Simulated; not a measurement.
# SrO: a listed cell, distorted in several ways, part 2 of 2

Aim: see how energy, forces, stress and gap of SrO answer to moves of single atoms, further strains and shifts, swapped elements, other functionals. Nothing is relaxed unless a step says so.

DFT PBE, scalar-relativistic, plane waves, PAW. Earlier steps stand in the parts before.

### 11 Changed: xc_grid 4

input.yaml reads:

```yaml
crystal:
  lattice:
    - [3.5532880902, 0.0, 0.0]
    - [-1.7766440451, 3.0772377531, 0.0]
    - [0.0, 0.0, 6.21730398]
  atoms:
    - { symbol: Sr, position: [0.3479568345, 0.6959136789, 0.25] }
    - { symbol: Sr, position: [0.66666667, 0.33333333, 0.75] }
    - { symbol: O, position: [0.0, 0.0, 0.0] }
    - { symbol: O, position: [0.0, 0.0, 0.5] }
basis:
  ecutwfc: 420
  xc_grid: 4
kpoints:
  mp_grid: { grid: [9, 9, 6] }
hamiltonian:
  xc: pbe
scf:
  occupations: { method: gaussian, width: 0.02 }
output:
  forces: true
  eigenvalues: true
  stress: true
```

Launch:

```
dft run input.yaml --threads 1 --pin off --max-ram 1331MiB --backend cpu --events-out ev --progress --plain --runs-dir out
```

Log:

```text
Warning: RAYON_NUM_THREADS=1 ignored (pool sized by the plan → 1); use --threads N
Engine: dft, x86_64-unknown-linux-gnu
Pseudopotentials: kind: paw
Pseudopotential: Sr, paw, valence charge 10, recommended cutoff 420 eV (normal), Sr.paw
Pseudopotential: O, paw, valence charge 6, recommended cutoff 420 eV (normal), O.paw
Functional definition: PBE
  parameter kappa = 0.804
  parameter beta = 0.06672455060314922
  exchange = pbe_x(kappa = kappa, mu = beta*pi^2/3)
  correlation = pbe_c(beta = beta)
Crystal: 4 atoms, lattice volume = 67.982 Å³
Basis set: ecut = 420 eV, 1299 PW (Γ), exchange–correlation on 96×96×180 points (64 copies of the dense FFT grid, shifted against one another)
Bands: 20, of which v1, the nominal top of the filled ones, is band 16 counted from 1 (15 counted from 0)
Symmetry: 4 space group operations
Space group: Amm2 (ITA 38), of the structure as read, at distance tolerance 4.1e-5 Å
k-points: 100 of 486 (time reversal used)
Non-local potential: Sr, projectors of the file, l = 0: 3, l = 1: 2, l = 2: 2
Non-local potential: O, projectors of the file, l = 0: 2, l = 1: 2, l = 2: 1
PAW form: soft (Blöchl's): semilocal exchange-correlation on the pseudo side does not see the compensation charge
PAW one-centre angular grid: Sr, 110 points (default); XC on 64 Gauss nodes
PAW one-centre angular grid: O, 110 points (default); XC on 64 Gauss nodes
Initial density: superposition of atomic densities (neutral atoms: chi_scale 0, normalization atom), corrected by the library's trained network
Initial wavefunctions: pseudopotential atomic-orbital guess
Functional: x = pbe(κ = 0.804, μ = 0.2195149727645171), c = pbe(β = 0.06672455060314922)
SCF iter   1: F=—  HF=-8228.877244 eV  |F-HF|=—  |Δ(HF+E_count)|=         —  Δρ=1.90e-3  dr2=2.16e-3  ethr=1.77e-3  ⟨swp⟩=9.8  Hψ=13519  notcnv=0
preconditioner: auto → Resta (q_TF=auto, 2.406 Å⁻¹)  ε∞=3.6  [insulator: Δε(μ)=3.084 eV  Ē_g=14.667 eV  σ=0.020 eV  W_gap=1.00  n_scr=22 (ndim 8)  ℏωp=23.8 eV  f_vac=0.004  D(μ)=0.00/eV (n_scr^D=0)  ε∞_Penn≈3.6]
SCF iter   2: F=—  HF=-8228.877933 eV  |F-HF|=—  |Δ(HF+E_count)|=   6.89e-4  Δρ=1.26e-3  dr2=7.19e-4  ethr=6.74e-6  ⟨swp⟩=2.8  Hψ=5065  notcnv=0
SCF iter   3: F=—  HF=-8228.877901 eV  |F-HF|=—  |Δ(HF+E_count)|=   3.17e-5  Δρ=4.92e-4  dr2=7.14e-5  ethr=2.25e-6  ⟨swp⟩=2.0  Hψ=2600  notcnv=0
SCF iter   4: F=—  HF=-8228.878070 eV  |F-HF|=—  |Δ(HF+E_count)|=   1.69e-4  Δρ=1.97e-4  dr2=2.55e-5  ethr=2.23e-7  ⟨swp⟩=2.0  Hψ=3600  notcnv=0
SCF iter   5: F=—  HF=-8228.878066 eV  |F-HF|=—  |Δ(HF+E_count)|=   3.82e-6  Δρ=6.78e-5  dr2=3.12e-6  ethr=7.98e-8  ⟨swp⟩=2.0  Hψ=2462  notcnv=0
SCF iter   6: F=-8228.878066 eV  HF=-8228.878066 eV  |F-HF|=1.10e-8  |Δ(HF+E_count)|=   1.11e-7  Δρ=4.45e-6  dr2=1.12e-8  ethr=3.13e-10  ⟨swp⟩=4.8  Hψ=10874  notcnv=0
SCF 1 converged in 6 iterations: F = -8228.878066 eV  dr2 = 1.12e-8
SCF converged after 6 iterations
Free energy (F): -8228.878066 eV
Harris-Foulkes:  -8228.878066 eV  (|F-HF|=1.10e-8)
Internal energy: -8228.878066 eV  (E = F + TS)
E sigma→0 (E₀):  -8228.878066 eV
Fermi energy:    10.025476 eV
--- Per-component energies (eV) ---
  E_band       = -114.273434
  E_kinetic    = 845.849970
  E_local      = -1735.689318  (includes V_loc(G=0)·N_el)
  E_nonlocal   = 500.026155
  E_hartree    = 472.807572
  E_xc         = -498.764849
  E_vxc        = -518.403455  (∫ρ·V_xc dr)
  E_paw        = -5704.636249  (= ΣΔE_a)
  E_vpaw       = -151.676481  (= ΣTr[D̂ρ^β])
  E_aug_tail   = 0.004845  (compensation charges beyond the density's cutoff)
  E_ewald      = -2108.476193
  E_smearing   = -0.000000  (= −TS)
  E_closure    = -0.000000  (closes the sum)
  Σ components = -8228.878066   (vs F -8228.878066, Δ=0.00e0)
--- Forces (eV/Å), atoms counted from 1 ---
  atom   1  Sr    -0.00000000    -0.29659526     0.00000000
  atom   2  Sr     0.00000000     0.04727220     0.00000000
  atom   3  O      0.00000000     0.12465137    -0.02114367
  atom   4  O      0.00000000     0.12465137     0.02114367
  max |Σ_I F_I| component: 2.03e-5 eV/Å
--- Stress (GPa, compression-positive) ---
        1.657805       0.000000      -0.000000
        0.000000       1.580434      -0.000000
       -0.000000      -0.000000       1.484258
  P = ⅓ Tr σ = 1.5742 GPa (15.742 kbar)
--- Band table (eV; the first three rows and the last of 100) ---
  k-point 0: bands = ["-24.4218", "-24.3132", "-8.5774", "-7.0533", "-6.1124", "-6.0760", "-6.0657", "-6.0413", "-6.0348", "-4.6012", "5.7816", "7.4503", "7.5042", "7.6385", "7.7740", "8.4868", "11.5642", "13.4829", "13.6383", "14.6496"]
  k-point 1: bands = ["-24.4147", "-24.3206", "-8.5094", "-7.2540", "-6.1119", "-6.0742", "-6.0503", "-6.0365", "-5.8639", "-4.6677", "5.9144", "7.4638", "7.5017", "7.6280", "7.7468", "8.2007", "11.8369", "13.4906", "13.7521", "14.7733"]
  k-point 2: bands = ["-24.3952", "-24.3406", "-8.3125", "-7.6329", "-6.1004", "-6.0701", "-6.0622", "-6.0404", "-5.5030", "-4.8581", "6.2964", "7.4974", "7.4996", "7.5690", "7.6064", "7.6805", "12.4737", "13.4514", "14.0237", "15.1161"]
  k-point 99: bands = ["-24.2702", "-24.2626", "-8.0707", "-8.0010", "-6.5323", "-6.5168", "-6.2948", "-6.2819", "-5.3802", "-5.3050", "6.6665", "6.7225", "7.2775", "7.3661", "7.6429", "7.6924", "12.9945", "13.0475", "15.0358", "15.1340"]
```

Run time: 4.4 s. Hardware: 1 thread of an x86-64 CPU, shared host; peak memory 0.53 GiB.

```
    run     ending  energy change  pressure (GPa)  gap (eV)  force (eV/Å)  cycles   time
step 10  converged              0             1.6      3.08          0.30       6  5.4 s
variant  converged   0.0 meV/atom             1.6      3.08          0.30       6  4.4 s
```

Changing the numerical grids leaves the energy as it was (0.0 meV/atom).

### 12 Forces of step 10

Sizes of the forces (eV/Å): Sr1 0.30, Sr2 0.05, O3 0.13, O4 0.13.

### 13 Results

The summary covers parts 1 to 2.

```
step                                                case  energy (meV/atom)  pressure (GPa)  largest force (eV/Å)  gap on the mesh (eV)
   2                 functional and cell changed: r2SCAN                n/a            -7.0                  0.00                  2.54
   3                    functional and cell changed: LDA                n/a            -8.0                  0.00                  2.68
   6  substitution of an element, cell strained: Sr → Ba                n/a            15.5                  0.00                  2.44
   7                      a distortion of lower symmetry               +0.0            -2.4                  0.31                  2.28
  10                             a single atom displaced              -64.5             1.6                  0.30                  3.08
```

Energies are counted from step 7, with the smearing taken to zero. Other atoms or functionals have another zero of energy (n/a). 

**Reading.** Among the distorted cells of the listed formula and level the largest force, 0.31 eV/Å, comes in step 7, shared by 4 atoms. Among the distorted cells of the listed formula and level the gap runs from 2.28 eV to 3.08 eV.

The gaps are Kohn-Sham values of a semilocal functional, not quasiparticle or optical gaps. Such gaps usually fall short of the measured ones.
